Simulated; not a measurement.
# ThFe4P12: gradients and densities at the nuclei, part 4 of 4

What field gradients would nuclear probes meet in ThFe4P12? The gradients are computed first, then checked by further runs. The cell is a structure deposited in the COD. Planned: a single point, then a relaxation, then a check of xc, then r2SCAN.

DFT, PBE, plane-wave PAW, default files, scalar-relativistic, as far as a step names no other.

## Step 5: Functional r2SCAN at the relaxed positions

input.yaml

```yaml
crystal:
  lattice:
    - [-3.89995, 3.89995, 3.89995]
    - [3.89995, -3.89995, 3.89995]
    - [3.89995, 3.89995, -3.89995]
  atoms:
    - { symbol: Th, position: [0.0, 0.0, 0.0] }
    - { symbol: Fe, position: [0.5, 0.5, 0.5], spin: 3.0 }
    - { symbol: Fe, position: [0.0, 0.0, 0.5], spin: 3.0 }
    - { symbol: Fe, position: [0.5, 0.0, 0.0], spin: 3.0 }
    - { symbol: Fe, position: [0.0, 0.5, 0.0], spin: 3.0 }
    - { symbol: P, position: [0.5035239043, 0.1523720978, 0.3511518065] }
    - { symbol: P, position: [0.8012202913, 0.1523720978, 0.6488481935] }
    - { symbol: P, position: [0.4964760957, 0.8476279022, 0.6488481935] }
    - { symbol: P, position: [0.1987797087, 0.8476279022, 0.3511518065] }
    - { symbol: P, position: [0.3511518065, 0.5035239043, 0.1523720978] }
    - { symbol: P, position: [0.6488481935, 0.8012202913, 0.1523720978] }
    - { symbol: P, position: [0.6488481935, 0.4964760957, 0.8476279022] }
    - { symbol: P, position: [0.3511518065, 0.1987797087, 0.8476279022] }
    - { symbol: P, position: [0.1523720978, 0.3511518065, 0.5035239043] }
    - { symbol: P, position: [0.1523720978, 0.6488481935, 0.8012202913] }
    - { symbol: P, position: [0.8476279022, 0.6488481935, 0.4964760957] }
    - { symbol: P, position: [0.8476279022, 0.3511518065, 0.1987797087] }
magnetization:
  spin_polarized: true
kpoints:
  mp_grid: { grid: [6, 6, 6] }
scf:
  occupations: { method: fermi_dirac, width: 0.05 }
hamiltonian:
  xc: r2scan
  pseudopotentials: { kind: paw }
output:
  forces: true
  stress: true
  populations: true
  efg: { quadrupole_moments_barn: { Fe: 0.16 }, contact_densities: true }
  write_density: true
  write_potential: true
  elf: true
  volumetric_format: npy
```

Command:

```sh
$ dft run input.yaml --threads 1 --pin off --max-ram 3072MiB --backend cpu --events-out ev --progress --plain --runs-dir out
```

The log of the run:

```text
Warning: RAYON_NUM_THREADS=1 ignored (pool sized by the plan → 1); use --threads N
Th: projections on atomic orbitals take those of the free atom [Xe 4f14 5d10] 5f0 6s2 6p6 6d2 7s2, of charge +0.00 (hamiltonian.pseudopotentials.projection_atoms); the dataset's partial waves leave at most 9.8e-5 of an orbital's norm unspanned inside its sphere
Th: output.efg is read without spin–orbit coupling, which moves field gradients at and beside such atoms by some per cent and up to a factor of two; PAW files take it under magnetization.noncollinear and magnetization.spin_orbit
Engine: dft, aarch64-unknown-linux-gnu
Pseudopotentials: kind: paw
Pseudopotential: Th, paw, valence charge 12, recommended cutoff 500 eV (meta_gga), Th.paw
Pseudopotential: Fe, paw, valence charge 16, recommended cutoff 500 eV (meta_gga), Fe.paw
Pseudopotential: P, paw, valence charge 5, recommended cutoff 500 eV (meta_gga), P.paw
Functional definition: r2SCAN
  parameter k0 = 0.174
  parameter k1 = 0.065
  parameter a1 = 4.9479
  exchange = r2scan_x(k0 = k0, k1 = k1, a1 = a1)
  correlation = r2scan_c
Crystal: 17 atoms, lattice volume = 237.267 Å³
Basis set: ecut = 500 eV, 6051 PW (Γ), exchange–correlation on 200×200×200 points (64 copies of the dense FFT grid, shifted against one another)
Bands: 91, of which v1, the nominal top of the filled ones, is band 68 counted from 1 (67 counted from 0)
Symmetry: 24 space group operations
Space group: Im-3 (ITA 204), of the structure as read, at distance tolerance 6.2e-5 Å
Magnetic group: BNS 204.30 (UNI 1532), of the structure as read, at distance tolerance 6.2e-5 Å
k-points: 18 of 216
Non-local potential: Th, projectors of the file, l = 0: 3, l = 1: 2, l = 2: 2, l = 3: 3
Non-local potential: Fe, projectors of the file, l = 0: 3, l = 1: 2, l = 2: 3, l = 3: 1
Non-local potential: P, projectors of the file, l = 0: 2, l = 1: 2, l = 2: 2
PAW form: soft (Blöchl's): semilocal exchange-correlation on the pseudo side does not see the compensation charge
PAW frozen core: Th, regenerated for the run's functional (the file was generated under x = pbe(κ = 0.804, μ = 0.2195149727645171), c = pbe(β = 0.06672455060314922))
PAW frozen core: Fe, regenerated for the run's functional (the file was generated under x = pbe(κ = 0.804, μ = 0.2195149727645171), c = pbe(β = 0.06672455060314922))
PAW frozen core: P, regenerated for the run's functional (the file was generated under x = pbe(κ = 0.804, μ = 0.2195149727645171), c = pbe(β = 0.06672455060314922))
PAW one-centre angular grid: Th, 974 points (default); XC on 160 Gauss nodes
PAW one-centre angular grid: Fe, 590 points (default); XC on 160 Gauss nodes
PAW one-centre angular grid: P, 302 points (default); XC on 160 Gauss nodes
Initial density: superposition of atomic densities (chi_scale 0.1, normalization cell, long waves kept (reshape's long-wave potential 0.01 eV rms))
Starting moments: Σ|m| = 12 μB on 4 of 17 sites
Initial wavefunctions: pseudopotential atomic-orbital guess
Functional: x = r2scan, c = r2scan; τ floored in thin density (d = 2e-4 eV/Å³)
SCF iter   1: F=—  HF=-40300.710256 eV  |F-HF|=—  |Δ(HF+E_count)|=         —  Δρ=6.72e-2 (↑6.72e-2 ↓3.29e-2)  dr2=1.96e1  dr2_τ=1.10e-1  dr2_m=1.71e0  M=6.216 μB ∫|m|=11.529 μB  β_m=0.62  ethr=3.10e-3  ⟨swp⟩=6.9  Hψ=14083  notcnv=0  defer=3
Mixer restart at iter 1: flushing history
preconditioner: auto → Kerker (q_TF=auto, 2.487 Å⁻¹)  [metal: Δε(μ)=0.017 eV  Ē_g=9.456 eV  σ=0.050 eV  W_gap=0.08  n_scr=54 (ndim 8)  ℏωp=24.3 eV  f_vac=0.000  D(μ)=12.41/eV (n_scr^D=134)]
spin=Collinear: Kerker preconditioning applied to the charge; magnetization (m = ρ↑ − ρ↓) channel mixes plain (no charge-response kernel on spin).
SCF iter   2: F=—  HF=-40296.961091 eV  |F-HF|=—  |Δ(HF+E_count)|=    3.75e0  Δρ=2.48e-2 (↑2.35e-2 ↓2.48e-2)  dr2=6.65e0  dr2_τ=2.73e-2  dr2_m=5.10e-1  M=5.137 μB ∫|m|=11.411 μB  β_m=0.80  ethr=3.10e-3  ⟨swp⟩=2.8  Hψ=6715  notcnv=0  defer=389  κ⁻¹=1.0e0(r=1)
SCF iter   3: F=—  HF=-40299.199310 eV  |F-HF|=—  |Δ(HF+E_count)|=    2.24e0  Δρ=2.45e-2 (↑1.74e-2 ↓2.45e-2)  dr2=5.22e0  dr2_τ=1.29e-2  dr2_m=4.35e-1  M=3.787 μB ∫|m|=10.881 μB  β_m=1.00  ethr=3.10e-3  ⟨swp⟩=2.0  Hψ=3673  notcnv=0  defer=386  κ⁻¹=2.0e-2(r=2)
SCF iter   4: F=—  HF=-40303.767147 eV  |F-HF|=—  |Δ(HF+E_count)|=    4.57e0  Δρ=1.55e-2 (↑1.36e-2 ↓1.55e-2)  dr2=2.36e0  dr2_τ=6.48e-3  dr2_m=1.95e-1  M=0.726 μB ∫|m|=8.853 μB  β_m=0.30  ethr=3.10e-3  ⟨swp⟩=3.0  Hψ=5991  notcnv=0  defer=402  κ⁻¹=7.1e-3(r=3)
SCF iter   5: F=—  HF=-40305.681296 eV  |F-HF|=—  |Δ(HF+E_count)|=    1.91e0  Δρ=8.77e-3 (↑8.05e-3 ↓8.77e-3)  dr2=9.14e-1  dr2_τ=6.53e-3  dr2_m=3.89e-2  M=0.047 μB ∫|m|=6.312 μB  β_m=0.30  ethr=1.74e-3  ⟨swp⟩=3.1  Hψ=5564  notcnv=0  defer=408  κ⁻¹=3.8e-3(r=4)
SCF iter   6: F=—  HF=-40307.371600 eV  |F-HF|=—  |Δ(HF+E_count)|=    1.69e0  Δρ=1.09e-2 (↑1.09e-2 ↓7.03e-3)  dr2=1.71e-1  dr2_τ=3.98e-3  dr2_m=1.34e-1  M=0.004 μB ∫|m|=4.106 μB  β_m=1.00  ethr=6.72e-4  ⟨swp⟩=2.9  Hψ=6395  notcnv=0  defer=423  κ⁻¹=2.7e-3(r=5)
SCF iter   7: F=—  HF=-40308.476591 eV  |F-HF|=—  |Δ(HF+E_count)|=         —  Δρ=1.87e-2 (↑1.87e-2 ↓1.78e-2)  dr2=6.85e-2  dr2_τ=1.04e-2  dr2_m=7.15e-1  M=-0.000 μB ∫|m|=1.379 μB  β_m=1.00  ethr=1.26e-4  ⟨swp⟩=3.1  Hψ=6600  notcnv=0  defer=432
Mixer restart at iter 7: flushing history
SCF iter   8: F=—  HF=-40308.312947 eV  |F-HF|=—  |Δ(HF+E_count)|=   1.64e-1  Δρ=1.26e-2 (↑1.26e-2 ↓2.83e-3)  dr2=4.82e-1  dr2_τ=1.75e-3  dr2_m=5.33e-2  M=-0.000 μB ∫|m|=0.763 μB  β_m=0.30  ethr=3.68e-5  ⟨swp⟩=3.1  Hψ=6991  notcnv=0  defer=406
[... 5 lines left out ...]
SCF iter  14: F=—  HF=-40308.359612 eV  |F-HF|=—  |Δ(HF+E_count)|=   4.81e-4  Δρ=1.04e-4 (↑8.74e-5 ↓1.04e-4)  dr2=5.39e-5  dr2_τ=5.37e-7  dr2_m=8.51e-7  M=-0.000 μB ∫|m|=0.007 μB  β_m=0.30  ethr=2.09e-7  ⟨swp⟩=2.0  Hψ=5865  notcnv=0  defer=421  κ⁻¹=2.3e-6(r=6)
SCF iter  15: F=—  HF=-40308.359671 eV  |F-HF|=—  |Δ(HF+E_count)|=   5.91e-5  Δρ=5.39e-5 (↑5.39e-5 ↓5.33e-5)  dr2=2.09e-5  dr2_τ=1.02e-7  dr2_m=7.83e-7  M=-0.000 μB ∫|m|=0.006 μB  β_m=0.30  ethr=3.96e-8  ⟨swp⟩=2.0  Hψ=4177  notcnv=0  defer=421  κ⁻¹=1.3e-6(r=7)
SCF iter  16: F=—  HF=-40308.359673 eV  |F-HF|=—  |Δ(HF+E_count)|=   2.63e-6  Δρ=3.24e-5 (↑2.71e-5 ↓3.24e-5)  dr2=5.34e-6  dr2_τ=4.19e-8  dr2_m=5.03e-7  M=-0.000 μB ∫|m|=0.004 μB  β_m=0.30  ethr=1.53e-8  ⟨swp⟩=2.0  Hψ=3810  notcnv=0  defer=421  κ⁻¹=4.3e-7(r=8)
SCF iter  17: F=—  HF=-40308.359676 eV  |F-HF|=—  |Δ(HF+E_count)|=   2.98e-6  Δρ=2.43e-5 (↑1.81e-5 ↓2.43e-5)  dr2=3.76e-6  dr2_τ=1.46e-8  dr2_m=1.98e-7  M=-0.000 μB ∫|m|=0.003 μB  β_m=0.30  ethr=3.93e-9  ⟨swp⟩=2.0  Hψ=5152  notcnv=0  defer=421  κ⁻¹=1.7e-7(r=8)
SCF iter  18: F=—  HF=-40308.359680 eV  |F-HF|=—  |Δ(HF+E_count)|=   3.85e-6  Δρ=2.63e-5 (↑2.63e-5 ↓2.26e-5)  dr2=6.11e-6  dr2_τ=1.71e-8  dr2_m=5.88e-8  M=-0.000 μB ∫|m|=0.001 μB  β_m=0.30  ethr=2.77e-9  ⟨swp⟩=2.0  Hψ=5129  notcnv=0  defer=421  κ⁻¹=9.1e-8(r=8)
SCF iter  19: F=—  HF=-40308.359680 eV  |F-HF|=—  |Δ(HF+E_count)|=   6.23e-7  Δρ=8.46e-6 (↑8.46e-6 ↓8.03e-6)  dr2=4.87e-7  dr2_τ=1.78e-9  dr2_m=1.22e-8  M=-0.000 μB ∫|m|=0.000 μB  β_m=0.30  ethr=2.77e-9  ⟨swp⟩=2.0  Hψ=4255  notcnv=0  defer=421  κ⁻¹=5.6e-7(r=8)
SCF iter  20: F=—  HF=-40308.359680 eV  |F-HF|=—  |Δ(HF+E_count)|=   3.21e-8  Δρ=4.64e-6 (↑4.64e-6 ↓4.46e-6)  dr2=1.19e-7  dr2_τ=6.15e-10  dr2_m=2.33e-9  M=-0.000 μB ∫|m|=0.000 μB  β_m=0.30  ethr=3.58e-10  ⟨swp⟩=1.1  Hψ=3289  notcnv=0  defer=421  κ⁻¹=8.8e-7(r=8)
SCF iter  21: F=—  HF=-40308.359680 eV  |F-HF|=—  |Δ(HF+E_count)|=   1.28e-7  Δρ=1.70e-6 (↑1.70e-6 ↓1.30e-6)  dr2=1.84e-8  dr2_τ=1.40e-10  dr2_m=6.67e-10  M=-0.000 μB ∫|m|=0.000 μB  β_m=0.30  ethr=8.78e-11  ⟨swp⟩=2.0  Hψ=5134  notcnv=0  defer=421  κ⁻¹=2.5e-6(r=8)
SCF iter  22: F=—  HF=-40308.359680 eV  |F-HF|=—  |Δ(HF+E_count)|=   3.52e-9  Δρ=1.76e-6 (↑1.32e-6 ↓1.76e-6)  dr2=1.89e-8  dr2_τ=1.03e-10  dr2_m=5.97e-10  M=-0.000 μB ∫|m|=0.000 μB  β_m=0.30  ethr=1.35e-11  ⟨swp⟩=14.7  Hψ=24909  notcnv=0  κ⁻¹=3.2e-6(r=8)
SCF iter  23: F=-40308.359680 eV  HF=-40308.359680 eV  |F-HF|=9.53e-10  |Δ(HF+E_count)|=   2.78e-9  Δρ=3.89e-7 (↑3.59e-7 ↓3.89e-7)  dr2=1.47e-9  dr2_τ=1.01e-11  dr2_m=3.06e-11  M=-0.000 μB ∫|m|=0.000 μB  ethr=1.35e-11  ⟨swp⟩=7.5  Hψ=17174  notcnv=0
SCF 1 converged in 23 iterations: F = -40308.359680 eV  dr2 = 1.47e-9
WARN: the starting moments were not kept: the SCF closed with an absolute magnetisation of 3.5e-5 μB, where they sum to 12 μB in size (4 sites). That is at most 0.1 of that sum. Measured as dr2_m measures the in/out step, that magnetisation stands 3.0e-11 eV from none, at or under the dr2_threshold of 1.0e-7 eV: it is no larger than a step whose dr2_m would equal this threshold. The system may hold no moment; this SCF shows only that its start led to no more than that. To try another start: raise the starting moments (crystal.atoms[].spin, magnetization.per_species, magnetization.initial_magnetization, or on a non-collinear deck that types none of these the spinor_matrix: blocks that start its atoms; where the total moment is fixed, keep their sum and leave initial_magnetization as it is; typed ones take the place of any that the run laid by itself, positive ones on a crystal's lanthanoids without a Hubbard term where scf.initial_density.shell_occupations: [] is typed) or, if the notice of its spin-set hold's release reads "site moments contracting" or "site moments show no strong build", lengthen the hold (scf.mixing.spin_hold: { on: { confirm: 4 } }). Each may lead to a state that holds a moment. A second SCF, from the converged charge density, with the starting moments and any scf.initial_density.shell_occupations laid on it anew, would have followed, and was not run: the deck does not ask for one (magnetization.retry_lost_moments is false, the default). To let it run, set magnetization.retry_lost_moments: true and run the deck again, where that key's refused combinations let it; where memory then withholds it, that run's warning says so.
this state was not tested for a lower state beside it, because the mixer in use, unlike msr1, does not test its closes by its own steps (another_mixer; see scf.mixing.algorithm and scf.lower_state_search)
SCF converged after 23 iterations
Magnetization: -0.0000 μB (68.0000 up, 68.0000 down)
Absolute magnetization: 0.0000 μB (∫|ρ↑−ρ↓|, with the PAW one-centre terms)
Spin contamination: 0.0000 ħ² per cell (⟨S²⟩ above its minimum at these occupations)
Per-site moments (μB) at R_I (Å): [(-2.7401189223206473e-6, 1.2315970118606958), (4.785442813236251e-7, 0.9228157175561998), (4.785442814547974e-7, 0.9228157175561998), (4.785442813067686e-7, 0.9228157175561996), (4.785442812408786e-7, 0.9228157175561998), (4.1688712202650526e-7, 0.9228157175561998), (4.1688712200835154e-7, 0.9228157175561998), (4.1688712193764473e-7, 0.9228157175561998), (4.1688712189398346e-7, 0.9228157175561998), (4.168871219493662e-7, 0.9228157175561998), (4.168871219283889e-7, 0.9228157175561996), (4.1688712214670517e-7, 0.9228157175561998), (4.1688712188895436e-7, 0.9228157175561998), (4.168871219415774e-7, 0.9228157175561998), (4.168871220276838e-7, 0.9228157175561998), (4.1688712197220563e-7, 0.9228157175561998), (4.168871220881966e-7, 0.9228157175561998)]
Free energy (F): -40308.359680 eV
Harris-Foulkes:  -40308.359680 eV  (|F-HF|=9.53e-10)
Internal energy: -40308.359669 eV  (E = F + TS)
E sigma→0 (E₀):  -40308.359675 eV
Entropy (-TS):   -0.000010 eV (-0.001 meV/atom)
Fermi energy:    13.902268 eV
--- Per-component energies (eV) ---
[... 16 lines left out ...]
--- Forces (eV/Å), atoms counted from 1 ---
  atom   1  Th    -0.00000000     0.00000000    -0.00000000
  atom   2  Fe    -0.00000000    -0.00000000     0.00000000
  atom   3  Fe     0.00000000    -0.00000000     0.00000000
  atom   4  Fe     0.00000000    -0.00000000    -0.00000000
  atom   5  Fe     0.00000000    -0.00000000     0.00000000
  atom   6  P      0.00000000     0.06575456    -0.08061811
[... 11 lines left out ...]
  max |Σ_I F_I| component: 8.33e-17 eV/Å
--- Stress (GPa, compression-positive) ---
       -1.201241      -0.000000       0.000000
       -0.000000      -1.201241       0.000000
        0.000000      -0.000000      -1.201241
  P = ⅓ Tr σ = -1.2012 GPa (-12.012 kbar)
--- PAW observables at the nuclei: V_zz in 10²¹ V/m², potentials from the cell's mean, atoms counted from 1 ---
  atom   1  Th V_zz =    +0.000000   η = 0.0000   by run symmetry: forbidden
            electrostatic potential = -20416.218342 V   contact ρ = 31061768.989329 e/Å³   contact ρ_s (e/Å³): all electrons -0.000151, valence -0.000166
  atom   2  Fe V_zz =    +0.933795   η = 0.0000   by run symmetry: allowed   C_q = +3.6127 MHz
            electrostatic potential = -3209.696611 V   contact ρ = 100477.994773 e/Å³   contact ρ_s (e/Å³): all electrons -0.000027, valence -0.000026
  atom   3  Fe V_zz =    +0.933795   η = 0.0000   by run symmetry: allowed   C_q = +3.6127 MHz
            electrostatic potential = -3209.696611 V   contact ρ = 100477.994773 e/Å³   contact ρ_s (e/Å³): all electrons -0.000027, valence -0.000026
  atom   4  Fe V_zz =    +0.933795   η = 0.0000   by run symmetry: allowed   C_q = +3.6127 MHz
            electrostatic potential = -3209.696611 V   contact ρ = 100477.994773 e/Å³   contact ρ_s (e/Å³): all electrons -0.000027, valence -0.000026
  atom   5  Fe V_zz =    +0.933795   η = 0.0000   by run symmetry: allowed   C_q = +3.6127 MHz
            electrostatic potential = -3209.696611 V   contact ρ = 100477.994773 e/Å³   contact ρ_s (e/Å³): all electrons -0.000027, valence -0.000026
  atom   6  P  V_zz =    -6.102952   η = 0.4910   by run symmetry: allowed
            electrostatic potential = -1499.772529 V   contact ρ = 15996.916756 e/Å³   contact ρ_s (e/Å³): all electrons +0.000007, valence +0.000007
  atom   7  P  V_zz =    -6.102952   η = 0.4910   by run symmetry: allowed
            electrostatic potential = -1499.772529 V   contact ρ = 15996.916756 e/Å³   contact ρ_s (e/Å³): all electrons +0.000007, valence +0.000007
  atom   8  P  V_zz =    -6.102952   η = 0.4910   by run symmetry: allowed
            electrostatic potential = -1499.772529 V   contact ρ = 15996.916756 e/Å³   contact ρ_s (e/Å³): all electrons +0.000007, valence +0.000007
  atom   9  P  V_zz =    -6.102952   η = 0.4910   by run symmetry: allowed
            electrostatic potential = -1499.772529 V   contact ρ = 15996.916756 e/Å³   contact ρ_s (e/Å³): all electrons +0.000007, valence +0.000007
  atom  10  P  V_zz =    -6.102952   η = 0.4910   by run symmetry: allowed
            electrostatic potential = -1499.772529 V   contact ρ = 15996.916756 e/Å³   contact ρ_s (e/Å³): all electrons +0.000007, valence +0.000007
  atom  11  P  V_zz =    -6.102952   η = 0.4910   by run symmetry: allowed
            electrostatic potential = -1499.772529 V   contact ρ = 15996.916756 e/Å³   contact ρ_s (e/Å³): all electrons +0.000007, valence +0.000007
  atom  12  P  V_zz =    -6.102952   η = 0.4910   by run symmetry: allowed
            electrostatic potential = -1499.772529 V   contact ρ = 15996.916756 e/Å³   contact ρ_s (e/Å³): all electrons +0.000007, valence +0.000007
  atom  13  P  V_zz =    -6.102952   η = 0.4910   by run symmetry: allowed
            electrostatic potential = -1499.772529 V   contact ρ = 15996.916756 e/Å³   contact ρ_s (e/Å³): all electrons +0.000007, valence +0.000007
  atom  14  P  V_zz =    -6.102952   η = 0.4910   by run symmetry: allowed
            electrostatic potential = -1499.772529 V   contact ρ = 15996.916756 e/Å³   contact ρ_s (e/Å³): all electrons +0.000007, valence +0.000007
  atom  15  P  V_zz =    -6.102952   η = 0.4910   by run symmetry: allowed
            electrostatic potential = -1499.772529 V   contact ρ = 15996.916756 e/Å³   contact ρ_s (e/Å³): all electrons +0.000007, valence +0.000007
  atom  16  P  V_zz =    -6.102952   η = 0.4910   by run symmetry: allowed
            electrostatic potential = -1499.772529 V   contact ρ = 15996.916756 e/Å³   contact ρ_s (e/Å³): all electrons +0.000007, valence +0.000007
  atom  17  P  V_zz =    -6.102952   η = 0.4910   by run symmetry: allowed
            electrostatic potential = -1499.772529 V   contact ρ = 15996.916756 e/Å³   contact ρ_s (e/Å³): all electrons +0.000007, valence +0.000007
--- Band table (eV; the first three rows and the last of 36) ---
  k-point 0 ↑: bands = ["-76.2697", "-76.2697", "-76.2697", "-76.2697", "-41.0351", "-41.0351", "-41.0351", "-41.0340", "-41.0340", "-41.0340", "-41.0331", "-41.0331", "-40.9663", "-40.9663", "-40.9663", "-40.9650", "-26.8961", "-4.9250", "-4.9250", "-4.9250", "-2.3083", "0.2375", "0.2375", "1.7626", "1.7626", "1.7626", "2.8878", "2.8878", "2.8878", "3.4514", "3.4514", "3.4514", "6.2982", "6.6916", "6.6916", "8.4836", "8.9043", "8.9043", "8.9043", "8.9213", "8.9213", "8.9213", "9.6948", "9.6948", "9.7951", "9.7951", "9.7951", "10.2999", "10.2999", "10.2999", "11.2892", "11.2892", "11.2892", "11.3759", "11.3759", "11.3759", "11.8639", "11.8639", "11.8639", "12.3646", "12.3646", "12.4299", "12.4299", "12.4299", "12.8104", "12.8104", "13.3192", "13.5604", "14.3839", "14.3839", "15.1090", "15.1090", "15.1090", "15.5988", "15.5988", "15.5988", "15.8114", "15.8114", "15.8114", "16.2442", "16.2442", "16.2442", "17.1817", "17.4857", "17.4857", "17.4857", "17.7469", "17.7469", "17.7469", "17.9254", "17.9254"]
[... 3 lines left out ...]
--- Löwdin populations: 17 sites ---
  site symbol       q [e]    m [muB]
[... 17 lines left out ...]
  spilling = 0.012754 (of n_electrons = 136.000000)
```

It took 7.4 min on 1 thread of an Arm CPU, shared host; peak memory 1.6 GiB.

The run ends with gap on the mesh 0.82 eV, largest force 0.104 eV/Å, pressure -1.2 GPa.

What changed since step 3 (V_zz in 10²¹ V/m²):

```csv
site,atoms,"V_zz, PBE relaxed","V_zz, r2SCAN","η, PBE relaxed","η, r2SCAN"
Th,1,0.00,0.00,–,–
Fe,"2, 3, 4, …",0.85,0.93,0.00,0.00
P,"6, 7, 8, …",-5.67,-6.10,0.48,0.49
```

The sizes of the gradients above 0.15 moved by 9 % at Fe (0.85 to 0.93). The cutoff follows the datasets, from 420 to 500 eV.

## Step 6: Simulated spectra, from step 3

⁵⁷Fe Mössbauer parameters. δ = α(ρ − ρ₀) against α-Fe, with ρ the contact density, α = -0.3658 mm s⁻¹ a₀³ and ρ₀ = 14904.00 a₀⁻³ from a line fitted to 10 measured compounds at this level (rms miss 0.11 mm/s); ΔE_Q = ½eQV_zz(1 + η²/3)^½ with Q = 0.160 b.

```csv
site,count,ρ − ρ₀ (a₀⁻³),δ (mm/s),ΔE_Q (mm/s)
Fe,4,0.02,-0.01,0.14
```

## Step 7: What came out

What follows sums up all 4 parts.

```
                                                          quantity                                                                value
                                                    state (step 3)  gap on the mesh 0.56 eV, largest force 0.006 eV/Å, pressure 0.4 GPa
                                  V_zz by site, step 3 (10²¹ V/m²)                                            Th 0.00, Fe 0.85, P -5.67
                step 3 (ions relaxed at fixed cell) against step 2                                             5 % at Fe (0.81 to 0.85)
step 4 (hamiltonian.xc = revpbe) against step 2, before relaxation                                         0.3 % at Fe (0.811 to 0.813)
                         step 5 (functional r2SCAN) against step 3                                             9 % at Fe (0.85 to 0.93)
```

What this shows: The largest gradient sits at P (2 Fe at 2.24 Å, 2 P at 2.32–2.38 Å; also 1 Th at 2.99 Å). At Th the site symmetry forces it to zero. With so small a gap the gradients can converge slowly in k; no denser mesh was tried here. Relaxing moved atoms by up to 0.01 Å and single gradients by up to 5 % (gradients over 0.15 counted), so within the symmetry kept the start was near its end. Between PBE relaxed and r2SCAN the gradients differ by up to 9 %. The ⁵⁷Fe isomer shift is -0.01 mm/s against α-Fe. In separate tests V_zz from these PAW files lay typically within 2 to 3 % of all-electron values, with misses above 10 % on Fe. With a gap of 0.6 eV on this mesh, small gradients can still move by 0.1 × 10²¹ V/m² or more as the k-mesh gets denser. The start moments die out, and the run ends without spin. The gap, too, lacks spin–orbit coupling.
